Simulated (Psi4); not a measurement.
**HSE06/cc-pVTZ run of CH3Br (bromomethane)**

Aim: the vertical singlet–triplet gap of CH3Br (bromomethane) at HSE06/cc-pVTZ, from 2 runs. 

Program for the calculation: Psi4 1.11.

2 further runs of the same task are left out: 2 set aside as unsound or not needed.

**Experimental background.**

From NIST CCCBDB, for the gas: dipole moment 1.81 D.

The results are compared with them further down.

### Step 1. The system as given

CH3Br has 5 atoms, charge 0, and is taken as a singlet. SMILES: `CBr`. The shape is that of a PBE0-D4/def2-TZVP optimisation.

Bond lengths: C1–Br2 1.933 Å, C1–H3 1.086 Å, C1–H4 1.086 Å, C1–H5 1.086 Å. Angles: Br2–C1–H3 108.0°, Br2–C1–H4 108.0°, Br2–C1–H5 108.0°, H3–C1–H4 110.9°, H3–C1–H5 110.9°, H4–C1–H5 110.9°.

### Step 2. A single-point energy at HSE06/cc-pVTZ

ch3br.in

```
memory 1.6 GB

molecule {
  0 1
  C     -0.106300     0.123600     0.088400
  Br     1.001100    -1.164400    -0.833200
  H      0.516500     0.973700     0.351300
  H     -0.506300    -0.354100     0.978000
  H     -0.905000     0.421200    -0.584500
  symmetry c1
  no_reorient
  no_com
}

set basis cc-pVTZ
set puream true
set e_convergence 1e-09
set d_convergence 1e-08
set scf_type pk
set dft_radial_points 99
set dft_spherical_points 590

energy_value, wavefunction = energy('hse06', return_wfn=True)
oeprop(wavefunction, 'MAYER_INDICES', 'QUADRUPOLE', 'MULLIKEN_CHARGES')
```

Started as:

```console
$ psi4 ch3br.in ch3br.out -n 1
```

ch3br.out, shortened:

```text
[...]
  Running in c1 symmetry.
[...]
  Nuclear repulsion =   89.459743213779106
[...]
  Multiplicity = 1
[...]
  Nalpha       = 22
  Nbeta        = 22
[...]
    Number of basis functions: 115
[...]
   @RKS iter   1: -2613.41895657297937   -1.41700e+00   1.05214e-02 DIIS/ADIIS
[...]
   @RKS iter  10: -2613.76324543335386   -8.18545e-12   3.64870e-09 DIIS
[...]
    Orbital Energies [Eh]
    ---------------------
    Doubly Occupied:
       1A   -483.247857     2A    -62.639802     3A    -56.405113
       4A    -56.401566     5A    -56.401566     6A    -10.263524
       7A     -8.760677     8A     -6.567862     9A     -6.556423
      10A     -6.556423    11A     -2.651835    12A     -2.648496
      13A     -2.648496    14A     -2.639096    15A     -2.639096
      16A     -0.814793    17A     -0.675197    18A     -0.445590
      19A     -0.445563    20A     -0.386912    21A     -0.276489
      22A     -0.276486
[...]
  @RKS Final Energy: -2613.76324543335386
   => Energetics <=
    Nuclear Repulsion Energy =             89.4597432137791060
    One-Electron Energy =               -3813.4978941192216553
    Two-Electron Energy =                1184.4925652935773996
    DFT Exchange-Correlation Energy =     -74.2176598214885814
    Empirical Dispersion Energy =           0.0000000000000000
    VV10 Nonlocal Energy =                  0.0000000000000000
    Total Energy =                      -2613.7632454333538590
[...]
 Multipole Moments:
 ------------------------------------------------------------------------------------
     Multipole            Electronic (a.u.)      Nuclear  (a.u.)        Total (a.u.)
 ------------------------------------------------------------------------------------
 L = 1.  Multiply by 2.5417464519 to convert [e a0] to [Debye]
 Dipole X            :        -63.7463143           63.3169746           -0.4293397
 Dipole Y            :         74.1450101          -73.6456507            0.4993594
 Dipole Z            :         53.0557319          -52.6984145            0.3573174
 Magnitude           :                                                    0.7492450
 L = 2.  Multiply by 1.3450342976 to convert [e a0^2] to [Debye ang]
 Quadrupole XX       :       -149.8335908          130.2973618          -19.5362290
 Quadrupole XY       :        145.3142261         -144.9018498            0.4123762
[...]
  Mulliken Charges: (a.u.)
   Center  Symbol    Alpha    Beta     Spin     Total
       1     C     3.12477  3.12477  0.00000 -0.24954
       2    BR    17.56260 17.56260  0.00000 -0.12520
       3     H     0.43755  0.43755  0.00000  0.12489
       4     H     0.43755  0.43755  0.00000  0.12490
       5     H     0.43753  0.43753  0.00000  0.12494
   Total alpha = 22.00000, Total beta = 22.00000, Total charge =  0.00000
  Mayer Bond Indices:
[...]
```

It took 52 s on 1 thread of Intel Xeon 6975P-C (Granite Rapids), shared host; peak memory 1.6 GiB.

### Step 3. The triplet, same level

job.in

```
memory 1600 MB

molecule {
  0 3
  C
  Br 1 R2
  H 1 R3 2 A3
  H 1 R4 3 A4 2 D4
  H 1 R5 4 A5 3 D5

  R2 = 1.932518
  R3 = 1.086124
  A3 = 107.96889
  R4 = 1.086087
  A4 = 110.92702
  D4 = 118.1162
  R5 = 1.085947
  A5 = 110.92842
  D5 = -123.76017
  units angstrom
  symmetry c1
}

set basis cc-pVTZ
set reference uks
set puream true
set e_convergence 1e-09
set d_convergence 1e-08
set scf_type pk
set dft_radial_points 99
set dft_spherical_points 590
set maxiter 100

result, w = energy('hse06', return_wfn=True)
```

Started as:

```console
$ psi4 job.in job.out -n 1
```

job.out, shortened:

```text
[...]
  Running in c1 symmetry.
[...]
  Nuclear repulsion =   89.459743713865976
[...]
  Multiplicity = 3
[...]
  Nalpha       = 23
  Nbeta        = 21
[...]
    Number of basis functions: 115
[...]
   @UKS iter   1: -2613.12138597726789   -1.11943e+00   1.09607e-02 ADIIS/DIIS
[...]
   @UKS iter  54: -2613.55359253885990   -3.63798e-12   6.43334e-09 DIIS
[...]
   @S^2 Observed:                2.004833751E+00
[...]
    Orbital Energies [Eh]
    ---------------------
    Alpha Occupied:
       1A   -483.309181     2A    -62.698892     3A    -56.466449
       4A    -56.461899     5A    -56.459428     6A    -10.199277
       7A     -8.821984     8A     -6.632933     9A     -6.619562
      10A     -6.612731    11A     -2.715471    12A     -2.712891
      13A     -2.707766    14A     -2.698054    15A     -2.698015
      16A     -0.860099    17A     -0.686890    18A     -0.447439
      19A     -0.429898    20A     -0.415958    21A     -0.357543
      22A     -0.317685    23A     -0.080318
    Alpha Virtual:
      24A      0.044434    25A      0.091424    26A      0.096368
[...]
  @UKS Final Energy: -2613.55359253885990
   => Energetics <=
    Nuclear Repulsion Energy =             89.4597437138659757
    One-Electron Energy =               -3811.6775383021690686
    Two-Electron Energy =                1182.8858829400887771
    DFT Exchange-Correlation Energy =     -74.2216808906457288
    Empirical Dispersion Energy =           0.0000000000000000
    VV10 Nonlocal Energy =                  0.0000000000000000
    Total Energy =                      -2613.5535925388599026
[...]
 Multipole Moments:
 ------------------------------------------------------------------------------------
     Multipole            Electronic (a.u.)      Nuclear  (a.u.)        Total (a.u.)
 ------------------------------------------------------------------------------------
 L = 1.  Multiply by 2.5417464519 to convert [e a0] to [Debye]
 Dipole X            :         -0.0160230           -0.0002055           -0.0162285
 Dipole Y            :          0.0091538            0.0001408            0.0092946
 Dipole Z            :          8.0208804           -8.1730850           -0.1522046
 Magnitude           :                                                    0.1533493
[...]
```

Run time: 2.7 min. Hardware: 1 thread of Intel Xeon 6975P-C (Granite Rapids), shared host; peak memory 1.6 GiB.

### Step 4. Results

Level: HSE06/cc-pVTZ.

```
                                        quantity           value
                           singlet: total energy  -2613.76325 Eh
                          singlet: dipole moment          1.90 D
                            singlet: HOMO energy        -7.52 eV
                            singlet: LUMO energy        -0.37 eV
                          singlet: HOMO–LUMO gap         7.16 eV
                           triplet: total energy  -2613.55359 Eh
                          triplet: dipole moment          0.39 D
     triplet: HOMO energy (highest over α and β)        -2.19 eV
                                   triplet: ⟨S²⟩           2.005
vertical energy of the triplet above the singlet        5.705 eV
```

In words: At this shape the triplet lies 5.70 eV (132 kcal/mol) above the singlet. Mulliken charges (singlet) run from -0.25 on C1 to +0.12 on H5; they depend strongly on the basis. At HSE06/cc-pVTZ: The measured dipole moment is 1.81 D (NIST CCCBDB); the computed value is 0.09 D (5 %) too high.
